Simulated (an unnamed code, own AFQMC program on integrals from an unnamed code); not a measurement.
**WCH2 (singlet): AFQMC on the coupled-cluster ladder at distance W1–C2 = 2.209 Å, def2-SVP**

How near does AFQMC come to the top of the ladder for WCH2 (singlet)?

The runs use the unnamed code, Gaussian basis, and an in-house AFQMC program on its integrals; all values are calculated; def2-SVP, frozen cores.

To be run: PBE (unrestricted); CCSD(T) on RHF; CCSDT(Q) on RHF; r2SCAN (unrestricted); PBE0 (unrestricted); B3LYP (unrestricted); wB97M-V (unrestricted); B2PLYP (unrestricted); Phaseless AFQMC, CISD trial on RHF; UHF; CCSD(T) on UHF; CCSDT(Q) on UHF; Phaseless AFQMC, CISD trial on UHF.

17 further runs of the same task are left out: 4 for a known fault of the program, 13 that didn't finish.

### Step 1. The geometry

The geometry derives from a PBE0/def2-TZVP stationary point (not a proven minimum). One bond is set to the value named and the two fragments are kept rigid. No spin-orbit coupling is included. Elements past krypton take def2 core potentials.

4 atoms, charge 0, spin multiplicity 1.

Atoms are counted from 1 here; the program's logs count them from 0.

Bond lengths: W1–C2 2.209 Å, C2–H3 1.090 Å, C2–H4 1.090 Å. Angles: W1–C2–H3 120.6°, W1–C2–H4 120.6°, H3–C2–H4 118.8°.

### Step 2. PBE (unrestricted)

in.yaml

```yaml
crystal:
  periodic: [false, false, false]
  atoms:
    - {symbol: W, position_ang: [0.000000, 0.000000, 0.162245]}
    - {symbol: C, position_ang: [0.000000, 0.000000, -2.046755]}
    - {symbol: H, position_ang: [0.000000, -0.938755, -2.601457]}
    - {symbol: H, position_ang: [0.000000, 0.938755, -2.601457]}
basis:
  gaussian: {orbitals: def2-SVP}
magnetization: {spin_polarized: true, initial_magnetization: 0}
hamiltonian: {xc: {name: PBE}}
output: {orbitals: {seedname: orbitals}}
```

The run is started by

```console
> dft run in.yaml --threads 1 --pin off --events-out ev --progress --plain --max-ram 5632MiB --backend cpu
```

The program printed:

```text
Functional definition: PBE
  name "PBE"
  cite "Perdew, Burke & Ernzerhof, Phys. Rev. Lett. 77, 3865 (1996) doi:10.1103/PhysRevLett.77.3865"
  parent pbe
  parameter kappa = 0.804
  parameter beta = 0.06672455060314922
  exchange = pbe_x(kappa = kappa, mu = beta*pi^2/3)
  correlation = pbe_c(beta = beta)
581 factors; their error is unknown
mean field evaluation 1: about -2868.9034 eV, gradient 5.3e1 eV
mean field evaluation 2: about -2547.8363 eV, gradient 1.5e2 eV
mean field evaluation 4: about -2883.2731 eV, gradient 1.8e1 eV
mean field evaluation 8: about -2886.7144 eV, gradient 3.1e0 eV
mean field evaluation 16: about -2886.8387 eV, gradient 9.4e-2 eV
mean field evaluation 32: about -2887.8019 eV, gradient 1.3e-2 eV
mean field evaluation 64: about -2887.8016 eV, gradient 1.9e-1 eV
mean field evaluation 96: about -2887.4592 eV, gradient 5.0e-1 eV
mean field evaluation 128: about -2887.4863 eV, gradient 7.3e-1 eV
mean field evaluation 160: about -2887.5942 eV, gradient 1.4e0 eV
mean field evaluation 192: about -2887.2225 eV, gradient 1.4e0 eV
mean field -2887.80189782 eV, -106.1247623223 hartree, gradient 1.6e-6 eV, S^2 1.834584; 13 other end points of the search recorded, 0 dependent functions left out
reference -2887.80193236 eV, -106.1247635917 hartree; 11, 11 occupied and 45, 45 virtual orbitals, 581 factors
Total energy: -2887.80193236 eV, -106.1247635917 hartree
```

Run time: 20 s. Hardware: 1 thread of AMD EPYC 7R13 (Zen 3), shared host; peak memory 1.6 GiB.

From the report: ⟨S²⟩ of the determinant 1.835 (pure singlet: 0.00). The determinant is far from a pure spin state, so its energy mixes those of several spin states (harmless only where they are near-degenerate, as at dissociation).

### Step 3. CCSD(T) on RHF

Edit in.yaml of step 2 so:

```diff
@@ -9,4 +9,3 @@
   gaussian: {orbitals: def2-SVP}
-magnetization: {spin_polarized: true, initial_magnetization: 0}
-hamiltonian: {xc: {name: PBE}}
-output: {orbitals: {seedname: orbitals}}
+magnetization: {spin_polarized: false}
+correlation: {method: ccsd_t, electrons: outside_noble_gas, hamiltonian_folder: ham}
```

The run is started by

```console
> dft run in.yaml --threads 1 --pin off --events-out ev --progress --plain --max-ram 16896MiB --backend cuda --devices 0, --max-vram 18GiB
```

The program printed, cut to the lines that bear on the results:

```text
Functional definition: HF
  name "HF"
  cite "Fock, Z. Phys. 61, 126 (1930) doi:10.1007/BF01340294"
  parent pbe
[...]
571 factors; integrals over basis functions are off by at most 1.0e-3 eV
[...]
mean field -2860.60113489 eV, -105.1251527222 hartree, gradient 1.4e-6 eV, S^2 0.000000; 21 other end points of the search recorded, 0 dependent functions left out; unrestricted orbitals would lower it
[...]
determinant -2860.60113489 eV, -105.1251527222 hartree, with singles and doubles -2869.20351642 eV, -105.4412844123 hartree
determinant -2860.54739048 eV, -105.1231776516 hartree, with singles and doubles -2869.16770704 eV, -105.4399684419 hartree
determinant -2860.54686751 eV, -105.1231584327 hartree, with singles and doubles -2869.16717901 eV, -105.4399490373 hartree
[...]
determinant -2857.70157727 eV, -105.0185959450 hartree, with singles and doubles -2865.32136572 eV, -105.2986180056 hartree
determinant -2860.60113489 eV, -105.1251527222 hartree, with singles and doubles -2869.21949917 eV, -105.4418717678 hartree
determinant -2860.54739048 eV, -105.1231776516 hartree, with no singles and doubles
determinant -2860.54686751 eV, -105.1231584327 hartree, with singles and doubles -2869.19251913 eV, -105.4408802694 hartree
[...]
unrestricted determinant -2863.21447958 eV, -105.2211913680 hartree, S^2 2.7112
5 core orbitals not correlated: weight in the atoms' cores, before any rotation towards them, 0.999 or more for the frozen orbitals, at most 0.000 for the correlated occupied ones
reference -2860.60113489 eV, -105.1251527222 hartree; 6, 6 occupied and 45, 45 virtual orbitals, 571 factors
second order -8.07489530 eV of doubles, -0.00000000 eV of singles
cycle   1  -8.61836454 eV  change   -2.6e-7 eV  update   6.6e-6
perturbative correction -0.58825533 eV, -0.0216179847 hartree
Total energy: -2869.80775477 eV, -105.4634897621 hartree
```

It took 52 s on 1 × NVIDIA H100 80GB HBM3 with 1 thread of AMD EPYC 7R13 (Zen 3), shared host; peak host memory 1.6 GiB.

From the report: correlation -9.2066 eV; T1 0.038; largest double amplitude 0.14.

This run also writes the integrals to the folder ham.

### Step 4. CCSDT(Q) on RHF

Edit in.yaml of step 3 so:

```diff
@@ -10,2 +10,2 @@
 magnetization: {spin_polarized: false}
-correlation: {method: ccsd_t, electrons: outside_noble_gas, hamiltonian_folder: ham}
+correlation: {method: ccsdt_q, electrons: outside_noble_gas}
```

The command is unchanged.

The program printed, cut to the lines that bear on the results:

```text
Functional definition: HF
  name "HF"
  cite "Fock, Z. Phys. 61, 126 (1930) doi:10.1007/BF01340294"
  parent pbe
[...]
1055 factors; integrals over basis functions are off by at most 2.0e-7 eV
[...]
mean field -2860.60115848 eV, -105.1251535889 hartree, gradient 1.4e-8 eV, S^2 0.000000; 21 other end points of the search recorded, 0 dependent functions left out; unrestricted orbitals would lower it
[...]
determinant -2860.60115848 eV, -105.1251535889 hartree, with singles and doubles -2869.20354847 eV, -105.4412855904 hartree
determinant -2860.54741436 eV, -105.1231785291 hartree, with singles and doubles -2869.16773917 eV, -105.4399696227 hartree
determinant -2860.54689153 eV, -105.1231593153 hartree, with singles and doubles -2869.16721082 eV, -105.4399502063 hartree
[...]
determinant -2860.60115848 eV, -105.1251535889 hartree, with singles and doubles -2869.21953245 eV, -105.4418729908 hartree
determinant -2860.54741436 eV, -105.1231785291 hartree, with no singles and doubles
determinant -2860.54689153 eV, -105.1231593153 hartree, with singles and doubles -2869.19255107 eV, -105.4408814432 hartree
[...]
unrestricted determinant -2863.21450507 eV, -105.2211923047 hartree, S^2 2.7112
5 core orbitals not correlated: weight in the atoms' cores, before any rotation towards them, 0.999 or more for the frozen orbitals, at most 0.000 for the correlated occupied ones
reference -2860.60115848 eV, -105.1251535889 hartree; 6, 6 occupied and 45, 45 virtual orbitals, 1055 factors
second order -8.07494349 eV of doubles, -0.00000000 eV of singles
cycle   1  -7.89591639 eV  change    1.8e-1 eV  update   1.7e-1
[...]
cycle  66  -9.28962476 eV  change   -7.5e-7 eV  update   3.7e-7
perturbative correction -0.10362531 eV, -0.0038081600 hartree
Total energy: -2869.99440855 eV, -105.4703491620 hartree
```

Wall time 12 s (1 × NVIDIA H100 80GB HBM3 with 1 thread of AMD EPYC 7R13 (Zen 3), shared host); peak host memory 1.6 GiB.

From the report: correlation -9.3933 eV; T1 0.040; largest double amplitude 0.24.

### Step 5. r2SCAN (unrestricted)

Edit in.yaml of step 4 so:

```diff
@@ -9,3 +9,3 @@
   gaussian: {orbitals: def2-SVP}
-magnetization: {spin_polarized: false}
-correlation: {method: ccsdt_q, electrons: outside_noble_gas}
+magnetization: {spin_polarized: true, initial_magnetization: 0}
+hamiltonian: {xc: {name: r2SCAN}}
```

The run is started by

```console
> dft run in.yaml --threads 1 --pin off --events-out ev --progress --plain --max-ram 5632MiB --backend cpu
```

The program printed, cut to the lines that bear on the results:

```text
Functional definition: r2SCAN
  name "r2SCAN"
  cite "Furness, Kaplan, Ning, Perdew & Sun, J. Phys. Chem. Lett. 11, 8208 (2020) doi:10.1021/acs.jpclett.0c02405"
  cite "Furness, Kaplan, Ning, Perdew & Sun, J. Phys. Chem. Lett. 11, 9248 (2020) doi:10.1021/acs.jpclett.0c03077"
  parent r2scan
[...]
581 factors; their error is unknown
[...]
mean field -2888.54006498 eV, -106.1518894651 hartree, gradient 3.9e-6 eV, S^2 2.286382; 17 other end points of the search recorded, 0 dependent functions left out
reference -2888.54008353 eV, -106.1518901470 hartree; 11, 11 occupied and 45, 45 virtual orbitals, 581 factors
Total energy: -2888.54008353 eV, -106.1518901470 hartree
```

Run time: 50 s. Hardware: 1 thread of AMD EPYC 7R13 (Zen 3), shared host; peak memory 1.6 GiB.

From the report: ⟨S²⟩ of the determinant 2.286 (pure singlet: 0.00). The determinant is far from a pure spin state, so its energy mixes those of several spin states (harmless only where they are near-degenerate, as at dissociation).

### Step 6. PBE0 (unrestricted)

Edit in.yaml of step 5 so:

```diff
@@ -10,2 +10,3 @@
 magnetization: {spin_polarized: true, initial_magnetization: 0}
-hamiltonian: {xc: {name: r2SCAN}}
+hamiltonian: {xc: {name: PBE0}}
+output: {orbitals: {seedname: orbitals}}
```

Same command.

The program printed, cut to the lines that bear on the results:

```text
Functional definition: PBE0
  name "PBE0"
  cite "Adamo & Barone, J. Chem. Phys. 110, 6158 (1999) doi:10.1063/1.478522"
  cite "Perdew, Burke & Ernzerhof, Phys. Rev. Lett. 77, 3865 (1996) doi:10.1103/PhysRevLett.77.3865"
  parent pbe
[...]
621 factors; their error is unknown
[...]
mean field -2886.42486633 eV, -106.0741573487 hartree, gradient 5.3e-7 eV, S^2 2.251365; 19 other end points of the search recorded, 0 dependent functions left out
reference -2886.42489277 eV, -106.0741583203 hartree; 11, 11 occupied and 45, 45 virtual orbitals, 621 factors
Total energy: -2886.42489277 eV, -106.0741583203 hartree
```

Run time: 32 s. Hardware: 1 thread of AMD EPYC 7R13 (Zen 3), shared host; peak memory 1.6 GiB.

From the report: ⟨S²⟩ of the determinant 2.251 (pure singlet: 0.00). The determinant is far from a pure spin state, so its energy mixes those of several spin states (harmless only where they are near-degenerate, as at dissociation).

### Step 7. B3LYP (unrestricted)

Edit in.yaml of step 6 so:

```diff
@@ -10,3 +10,2 @@
 magnetization: {spin_polarized: true, initial_magnetization: 0}
-hamiltonian: {xc: {name: PBE0}}
-output: {orbitals: {seedname: orbitals}}
+hamiltonian: {xc: {name: B3LYP}}
```

Same command.

The program printed, cut to the lines that bear on the results:

```text
Functional definition: B3LYP
  name "B3LYP"
  cite "Stephens, Devlin, Chabalowski & Frisch, J. Phys. Chem. 98, 11623 (1994) doi:10.1021/j100096a001"
  cite "Becke, Phys. Rev. A 38, 3098 (1988) doi:10.1103/PhysRevA.38.3098"
  cite "Lee, Yang & Parr, Phys. Rev. B 37, 785 (1988) doi:10.1103/PhysRevB.37.785"
  cite "Vosko, Wilk & Nusair, Can. J. Phys. 58, 1200 (1980) doi:10.1139/p80-159"
[...]
621 factors; their error is unknown
[...]
mean field -2888.93665133 eV, -106.1664637449 hartree, gradient 1.9e-6 eV, S^2 2.019529; 11 other end points of the search recorded, 0 dependent functions left out
reference -2888.93684531 eV, -106.1664708734 hartree; 11, 11 occupied and 45, 45 virtual orbitals, 621 factors
Total energy: -2888.93684531 eV, -106.1664708734 hartree
```

Run time: 17 s. Hardware: 1 thread of AMD EPYC 7R13 (Zen 3), shared host; peak memory 1.6 GiB.

From the report: ⟨S²⟩ of the determinant 2.020 (pure singlet: 0.00). The determinant is far from a pure spin state, so its energy mixes those of several spin states (harmless only where they are near-degenerate, as at dissociation).

### Step 8. wB97M-V (unrestricted)

Edit in.yaml of step 7 so:

```diff
@@ -10,2 +10,3 @@
 magnetization: {spin_polarized: true, initial_magnetization: 0}
-hamiltonian: {xc: {name: B3LYP}}
+hamiltonian: {xc: {name: wB97M-V}}
+output: {orbitals: {seedname: orbitals}}
```

The command is unchanged.

The program printed, cut to the lines that bear on the results:

```text
Functional definition: wB97M-V
  name "wB97M-V"
  cite "Mardirossian & Head-Gordon, J. Chem. Phys. 144, 214110 (2016) doi:10.1063/1.4952647"
  cite "Becke, J. Chem. Phys. 107, 8554 (1997) doi:10.1063/1.475007"
  cite "Vydrov & Van Voorhis, J. Chem. Phys. 133, 244103 (2010) doi:10.1063/1.3521275"
  # Of w^i u^j: cxij and so on, Table III.
[...]
  gx(w, u) = 1 - cx + cx01*u + cx10*w
  gss(w, u) = css00 + css04*u^4 + css10*w + css20*w^2 + css43*w^4*u^3
  gos(w, u) = cos00 + cos10*w + (cos20 + cos21*u)*w^2 + (cos60 + cos61*u)*w^6
[...]
      + integral(e_c_pw_mod_opposite_spin*gos(b97_w_opposite, b97_u_opposite)) + vv10(b, c)
596 factors; their error is unknown
146 factors; integrals over basis functions are off by at most 7.4e-4 eV
[...]
mean field -2884.59202941 eV, -106.0068018341 hartree, gradient 9.6e-7 eV, S^2 2.113985; 17 other end points of the search recorded, 0 dependent functions left out
reference -2884.59206894 eV, -106.0068032870 hartree; 11, 11 occupied and 45, 45 virtual orbitals, 596 factors
Total energy: -2884.59206894 eV, -106.0068032870 hartree
```

It took 1.7 min on 1 thread of AMD EPYC 7R13 (Zen 3), shared host; peak memory 1.6 GiB.

From the report: ⟨S²⟩ of the determinant 2.114 (pure singlet: 0.00). The determinant is far from a pure spin state, so its energy mixes those of several spin states (harmless only where they are near-degenerate, as at dissociation).

### Step 9. B2PLYP (unrestricted)

Edit in.yaml of step 8 so:

```diff
@@ -10,3 +10,3 @@
 magnetization: {spin_polarized: true, initial_magnetization: 0}
-hamiltonian: {xc: {name: wB97M-V}}
-output: {orbitals: {seedname: orbitals}}
+hamiltonian: {xc: {name: B2PLYP}}
+correlation: {electrons: outside_noble_gas}
```

Launched as before.

The program printed, cut to the lines that bear on the results:

```text
Functional definition: B2PLYP
  name "B2PLYP"
  cite "Grimme, J. Chem. Phys. 124, 034108 (2006) doi:10.1063/1.2148954"
  cite "Becke, Phys. Rev. A 38, 3098 (1988) doi:10.1103/PhysRevA.38.3098"
  cite "Lee, Yang & Parr, Phys. Rev. B 37, 785 (1988) doi:10.1103/PhysRevB.37.785"
[...]
571 factors; integrals over basis functions are off by at most 1.0e-3 eV
[...]
mean field -2878.90292683 eV, -105.7977311705 hartree, gradient 1.1e-6 eV, S^2 2.445466; 25 other end points of the search recorded, 0 dependent functions left out
5 core orbitals not correlated: weight in the atoms' cores, before any rotation towards them, 0.999 or more for the frozen orbitals, at most 0.000 for the correlated occupied ones
reference -2878.90304915 eV, -105.7977356658 hartree; 6, 6 occupied and 45, 45 virtual orbitals, 571 factors
second order -7.78839217 eV of doubles, -0.00000000 eV of singles
Total energy: -2881.00591504 eV, -105.8750145617 hartree
```

It took 64 s on 1 thread of AMD EPYC 7R13 (Zen 3), shared host; peak memory 1.6 GiB.

From the report: ⟨S²⟩ of the determinant 2.445 (pure singlet: 0.00). The determinant is far from a pure spin state, so its energy mixes those of several spin states (harmless only where they are near-degenerate, as at dissociation).

### Step 10. Phaseless AFQMC, CISD trial on RHF

It reads the integrals that the CCSD(T) run on this determinant wrote.

The run is started by

```console
> afqmc ham --method phaseless --trial cisd --walkers 4000 --populations 20 --least-time 60 --time-step 0.005 --steps-per-block 50 --equilibration-blocks 40 --max-blocks 4000 --target-error 0.00021 --factor-cut 1e-05 --seed 4967 --release-times 0.24,0.5,1,1.5 --release-step 0.02 --release-every 3 --taylor-order 6
```

The program printed:

```text
orbitals 51  electrons 6 6  factors 424 of 571
reference energy -105.12515272 Eh
CCSD correlation -0.31671905 Eh in 24 cycles, weight of the determinant in the CISD state 0.7620
energy of the start -105.441881 Eh
 block  time / (1/Eh)  mean weight  energy / Eh
     1     0.250  0.9998  -105.435709
     2     0.500  1.0000  -105.438466
     3     0.750  1.0000  -105.442235
     4     1.000  0.9998  -105.446928
     5     1.250  0.9997  -105.449494
     6     1.500  1.0000  -105.451478
     7     1.750  1.0001  -105.454291
     8     2.000  0.9998  -105.456200
     9     2.250  0.9998  -105.457578
    10     2.500  1.0002  -105.457360
    15     3.750  0.9997  -105.464245
    22     5.500  1.0001  -105.464023
    29     7.250  1.0002  -105.464847
    36     9.000  0.9999  -105.465470
    43    10.750  0.9999  -105.465084
    50    12.500  1.0000  -105.463229
    57    14.250  1.0001  -105.469944
    64    16.000  0.9995  -105.464623
    71    17.750  1.0000  -105.465865
    78    19.500  1.0000  -105.463223
    85    21.250  1.0002  -105.462807
    92    23.000  0.9997  -105.463989
    99    24.750  0.9996  -105.464195
   106    26.500  0.9998  -105.464033
   113    28.250  1.0002  -105.459557
   120    30.000  1.0000  -105.462568
   127    31.750  1.0000  -105.461289
   134    33.500  1.0005  -105.463291
   141    35.250  1.0002  -105.466911
   148    37.000  0.9995  -105.461350
   155    38.750  0.9998  -105.463890
   162    40.500  0.9995  -105.464955
   169    42.250  0.9999  -105.463247
   176    44.000  0.9998  -105.464516
   183    45.750  1.0001  -105.463786
   190    47.500  1.0005  -105.464088
   197    49.250  1.0004  -105.462729
   204    51.000  0.9997  -105.461831
   211    52.750  0.9995  -105.463393
   218    54.500  1.0000  -105.464316
   225    56.250  1.0002  -105.458958
   232    58.000  1.0001  -105.464223
   239    59.750  0.9998  -105.459875
   246    61.500  1.0004  -105.465889
   253    63.250  1.0006  -105.462173
   260    65.000  1.0003  -105.463167
   267    66.750  1.0000  -105.460301
   274    68.500  1.0001  -105.463185
   281    70.250  1.0007  -105.465914
   288    72.000  1.0001  -105.466912
error from the spread of 20 populations
released: time / (1/Eh)  energy / Eh  error  mean overlap
  0.24  -105.464537  0.000211  0.9985
  0.50  -105.465463  0.000240  0.9964
  1.00  -105.466517  0.000246  0.9967
  1.50  -105.467288  0.000330  0.9953
energy -105.463511 +/- 0.000209 Eh
```

Hardware: 1 × NVIDIA H100 80GB HBM3 with 2 threads of AMD EPYC 7R13 (Zen 3), shared host.

Energy -2869.8083 ± 0.0057 eV. Caveats: constraint bias not in the error.

### Step 11. UHF

Edit in.yaml of step 9 so:

```diff
@@ -10,3 +10,3 @@
 magnetization: {spin_polarized: true, initial_magnetization: 0}
-hamiltonian: {xc: {name: B2PLYP}}
-correlation: {electrons: outside_noble_gas}
+hamiltonian: {xc: hf}
+output: {orbitals: {seedname: orbitals}}
```

The run is started by

```console
> dft run in.yaml --threads 1 --pin off --events-out ev --progress --plain --max-ram 16896MiB --backend cuda --devices 0, --max-vram 18GiB
```

The program printed, cut to the lines that bear on the results:

```text
Functional definition: HF
  name "HF"
  cite "Fock, Z. Phys. 61, 126 (1930) doi:10.1007/BF01340294"
  parent pbe
[...]
571 factors; integrals over basis functions are off by at most 1.0e-3 eV
[...]
mean field -2863.21447958 eV, -105.2211913680 hartree, gradient 4.0e-6 eV, S^2 2.711225; 24 other end points of the search recorded, 0 dependent functions left out
reference -2863.21447958 eV, -105.2211913680 hartree; 11, 11 occupied and 45, 45 virtual orbitals, 571 factors
Total energy: -2863.21447958 eV, -105.2211913680 hartree
```

Run time: 4 s. Hardware: 1 × NVIDIA H100 80GB HBM3 with 1 thread of AMD EPYC 7R13 (Zen 3), shared host; peak host memory 1.6 GiB.

From the report: ⟨S²⟩ of the determinant 2.711 (pure singlet: 0.00). The determinant is far from a pure spin state, so its energy mixes those of several spin states (harmless only where they are near-degenerate, as at dissociation).

[end of part 1 of 2]
